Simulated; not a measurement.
# CH7GaGe: one molecule under many settings, part 2 of 2

Gaussian basis; the settings change from run to run.

### Step 9. RPBE/STO-3G

Options: D3(BJ) with three-body dispersion.

File in.yaml:

```yaml
crystal:
  periodic: [false, false, false]
  atoms:
    - {symbol: Ga, position_ang: [-1.378786, 0.586299, -1.044345]}
    - {symbol: C, position_ang: [0.506083, 0.406007, -0.529100]}
    - {symbol: Ge, position_ang: [0.737450, -0.674312, 1.088239]}
    - {symbol: H, position_ang: [-2.034031, -0.478721, -1.995507]}
    - {symbol: H, position_ang: [-2.234676, 1.773380, -0.472616]}
    - {symbol: H, position_ang: [0.944255, 1.386334, -0.326672]}
    - {symbol: H, position_ang: [1.077252, -0.079250, -1.324139]}
    - {symbol: H, position_ang: [0.173104, -2.091313, 0.869538]}
    - {symbol: H, position_ang: [-0.016677, -0.035329, 2.270231]}
    - {symbol: H, position_ang: [2.226025, -0.793084, 1.464391]}
basis:
  gaussian: {orbitals: STO-3G}
hamiltonian: {xc: {name: RPBE}, dispersion: d3bjatm}
output: {forces: true}
```

Command:

```console
$ dft run in.yaml --threads 4 --pin off --events-out ev --progress --plain --max-ram 10444MiB
```

Output:

```text
Functional definition: RPBE
  name "RPBE"
  cite "Hammer, Hansen & Nørskov, Phys. Rev. B 59, 7413 (1999) doi:10.1103/PhysRevB.59.7413"
  cite "Perdew, Burke & Ernzerhof, Phys. Rev. Lett. 77, 3865 (1996) doi:10.1103/PhysRevLett.77.3865"
  parameter kappa = 0.804
  parameter beta = 0.06672455060314922
  exchange = rpbe_x(kappa = kappa, mu = beta*pi^2/3)
  correlation = pbe_c(beta = beta)
528 factors; integrals over basis functions are off by at most 3.6e-5 eV
mean field evaluation 1: about -107638.5945 eV, gradient 3.6e2 eV
mean field evaluation 2: about -108427.2867 eV, gradient 8.3e1 eV
mean field evaluation 4: about -106763.4558 eV, gradient 3.0e2 eV
mean field evaluation 8: about -108476.7245 eV, gradient 1.4e2 eV
mean field evaluation 16: about -108762.3555 eV, gradient 3.8e-1 eV
mean field evaluation 32: about -108731.1468 eV, gradient 6.6e1 eV
mean field evaluation 64: about -108757.6357 eV, gradient 3.5e1 eV
mean field -108762.13766537 eV, -3996.9348375776 hartree, gradient 4.1e-6 eV, S^2 0.000000; 7 other end points of the search recorded, 0 dependent functions left out
the calculation of the forces begins
reference -108762.13768927 eV, -3996.9348384560 hartree; 38, 38 occupied and 10, 10 virtual orbitals, 528 factors
Total energy: -108763.34894902 eV, -3996.9793514307 hartree
Atom 0 at    -1.378786     0.586299    -1.044345 Å, force     0.390531    -0.249283     0.416508 eV/Å
Atom 1 at     0.506083     0.406007    -0.529100 Å, force    -2.667724    -0.516835     0.411711 eV/Å
Atom 2 at     0.737450    -0.674312     1.088239 Å, force    -0.522854    -0.478650     0.633630 eV/Å
Atom 3 at    -2.034031    -0.478721    -1.995507 Å, force     1.044859     1.745068     1.633245 eV/Å
Atom 4 at    -2.234676     1.773380    -0.472616 Å, force     1.379423    -2.017622    -0.910658 eV/Å
Atom 5 at     0.944255     1.386334    -0.326672 Å, force     0.284011     0.385245     0.006435 eV/Å
Atom 6 at     1.077252    -0.079250    -1.324139 Å, force     0.329656    -0.111087    -0.334402 eV/Å
Atom 7 at     0.173104    -2.091313     0.869538 Å, force     0.759270     1.847871     0.289797 eV/Å
Atom 8 at    -0.016677    -0.035329     2.270231 Å, force     1.006901    -0.834607    -1.537027 eV/Å
Atom 9 at     2.226025    -0.793084     1.464391 Å, force    -2.004074     0.229899    -0.609237 eV/Å
Dipole moment:     0.248355    -0.056201     0.115486 e Å
```

Run time: 0.8 s. Hardware: 4 threads of AMD EPYC 9R45, shared host.

Largest force 2.748 eV/Å, dipole 1.34 D.

### Step 10. HSE06/def2-SVPD

This run has multiplicity 3, coordinates scaled by 0.96, D3(BJ) dispersion.

File in.yaml:

```yaml
crystal:
  periodic: [false, false, false]
  atoms:
    - {symbol: Ga, position_ang: [-1.323634, 0.562847, -1.002572]}
    - {symbol: C, position_ang: [0.485840, 0.389766, -0.507936]}
    - {symbol: Ge, position_ang: [0.707952, -0.647340, 1.044709]}
    - {symbol: H, position_ang: [-1.952670, -0.459572, -1.915686]}
    - {symbol: H, position_ang: [-2.145289, 1.702445, -0.453711]}
    - {symbol: H, position_ang: [0.906485, 1.330881, -0.313606]}
    - {symbol: H, position_ang: [1.034162, -0.076080, -1.271173]}
    - {symbol: H, position_ang: [0.166180, -2.007660, 0.834757]}
    - {symbol: H, position_ang: [-0.016010, -0.033916, 2.179421]}
    - {symbol: H, position_ang: [2.136984, -0.761361, 1.405816]}
basis:
  gaussian: {orbitals: def2-SVPD}
magnetization: {spin_polarized: true, initial_magnetization: 2}
hamiltonian: {xc: {name: HSE06}, dispersion: d3bj}
```

The command is unchanged.

Output:

```text
Functional definition: HSE06
  name "HSE06"
  cite "Heyd, Scuseria & Ernzerhof, J. Chem. Phys. 118, 8207 (2003) doi:10.1063/1.1564060"
  cite "Krukau, Vydrov, Izmaylov & Scuseria, J. Chem. Phys. 125, 224106 (2006) doi:10.1063/1.2404663"
  cite "Heyd & Scuseria, J. Chem. Phys. 120, 7274 (2004) doi:10.1063/1.1668634"
  cite "Ernzerhof & Perdew, J. Chem. Phys. 109, 3313 (1998) doi:10.1063/1.476928"
  cite "Perdew, Burke & Ernzerhof, Phys. Rev. Lett. 77, 3865 (1996) doi:10.1103/PhysRevLett.77.3865"
  parent pbe
  parameter a = 0.25
  parameter omega = 0.11/bohr
  # The whole range is PBE's own exchange, as in plane waves. The composition of these papers is wPBEh.
  exchange = pbe_x - a*pbe_x_sr(omega) + a*exact_x_sr(omega)
  correlation = pbe_c
1486 factors; integrals over basis functions are off by at most 1.2e-3 eV
179 factors; integrals over basis functions are off by at most 4.7e-7 eV
mean field evaluation 1: about -110004.1505 eV, gradient 4.0e1 eV
mean field evaluation 2: about -109987.7805 eV, gradient 6.1e1 eV
mean field evaluation 4: about -110009.6564 eV, gradient 1.4e1 eV
mean field evaluation 8: about -110011.0657 eV, gradient 6.1e0 eV
mean field evaluation 16: about -110011.4363 eV, gradient 1.2e-1 eV
mean field evaluation 32: about -110011.4370 eV, gradient 6.1e-5 eV
mean field -110011.43697193 eV, -4042.8457402883 hartree, gradient 8.1e-6 eV, S^2 2.005417; 3 other end points of the search recorded, 0 dependent functions left out
reference -110011.43703591 eV, -4042.8457426396 hartree; 39, 37 occupied and 113, 115 virtual orbitals, 1486 factors
Total energy: -110011.57871775 eV, -4042.8509493512 hartree
```

It took 4.3 s on 4 threads of AMD EPYC 9R45, shared host; peak memory 0.72 GiB.

⟨S²⟩ 2.005.

### Step 11. The runs in one table

| level | charge | multiplicity | geometry | functions | energy (eV) | time |
| --- | --- | --- | --- | --- | --- | --- |
| r2SCAN50/pcseg-2 | 0 | 1 | relaxed | 214 | -110044.850 | 2 s |
| RPA/cc-pVTZ-DK | 0 | 1 | shaken | 214 | -111076.410 | 3 s |
| r2SCAN0/pcseg-2 | 0 | 3 | relaxed | 214 | -110041.720 | 10 s |
| PBE-QIDH/def2-mTZVPP | 0 | 1 | scaled | 126 | -110003.809 | 1.8 s |
| B3LYP5/pcseg-2 | 0 | 1 | scaled | 214 | -110041.975 | 0.95 s |
| wB97M-V/aug-cc-pVDZ | 0 | 1 | shaken | 158 | -110037.136 | 4.2 s |
| B97/6-31G* | 0 | 1 | relaxed, point charge | 99 | -110025.962 | 2.4 s |
| RPBE/STO-3G | 0 | 1 | relaxed | 48 | -108763.349 | 0.8 s |
| HSE06/def2-SVPD | 0 | 3 | scaled | 152 | -110011.579 | 4.3 s |

### Step 12. Outcome

This closing draws on all 2 parts.

| quantity | value |
| --- | --- |
| runs | 9 |
| quickest | RPBE/STO-3G, 0.8 s |
| slowest | r2SCAN0/pcseg-2, 10 s |
| spread of total energies, same state and geometry | 1281.5 eV |
| dipole, same state and geometry | 0.88 to 1.34 D |

r2SCAN0/pcseg-2 took 13 times as long as RPBE/STO-3G. The jobs differ in tasks and options as well as level. Total energies at one charge and spin differ by 1282 eV between levels, so only differences within one level mean anything. At the PBE0-D4/def2-TZVP geometry and in the same state, runs without warnings or point charges leave forces up to 2.75 eV/Å (RPBE/STO-3G), against 4.7 eV/Å where the atoms were moved.
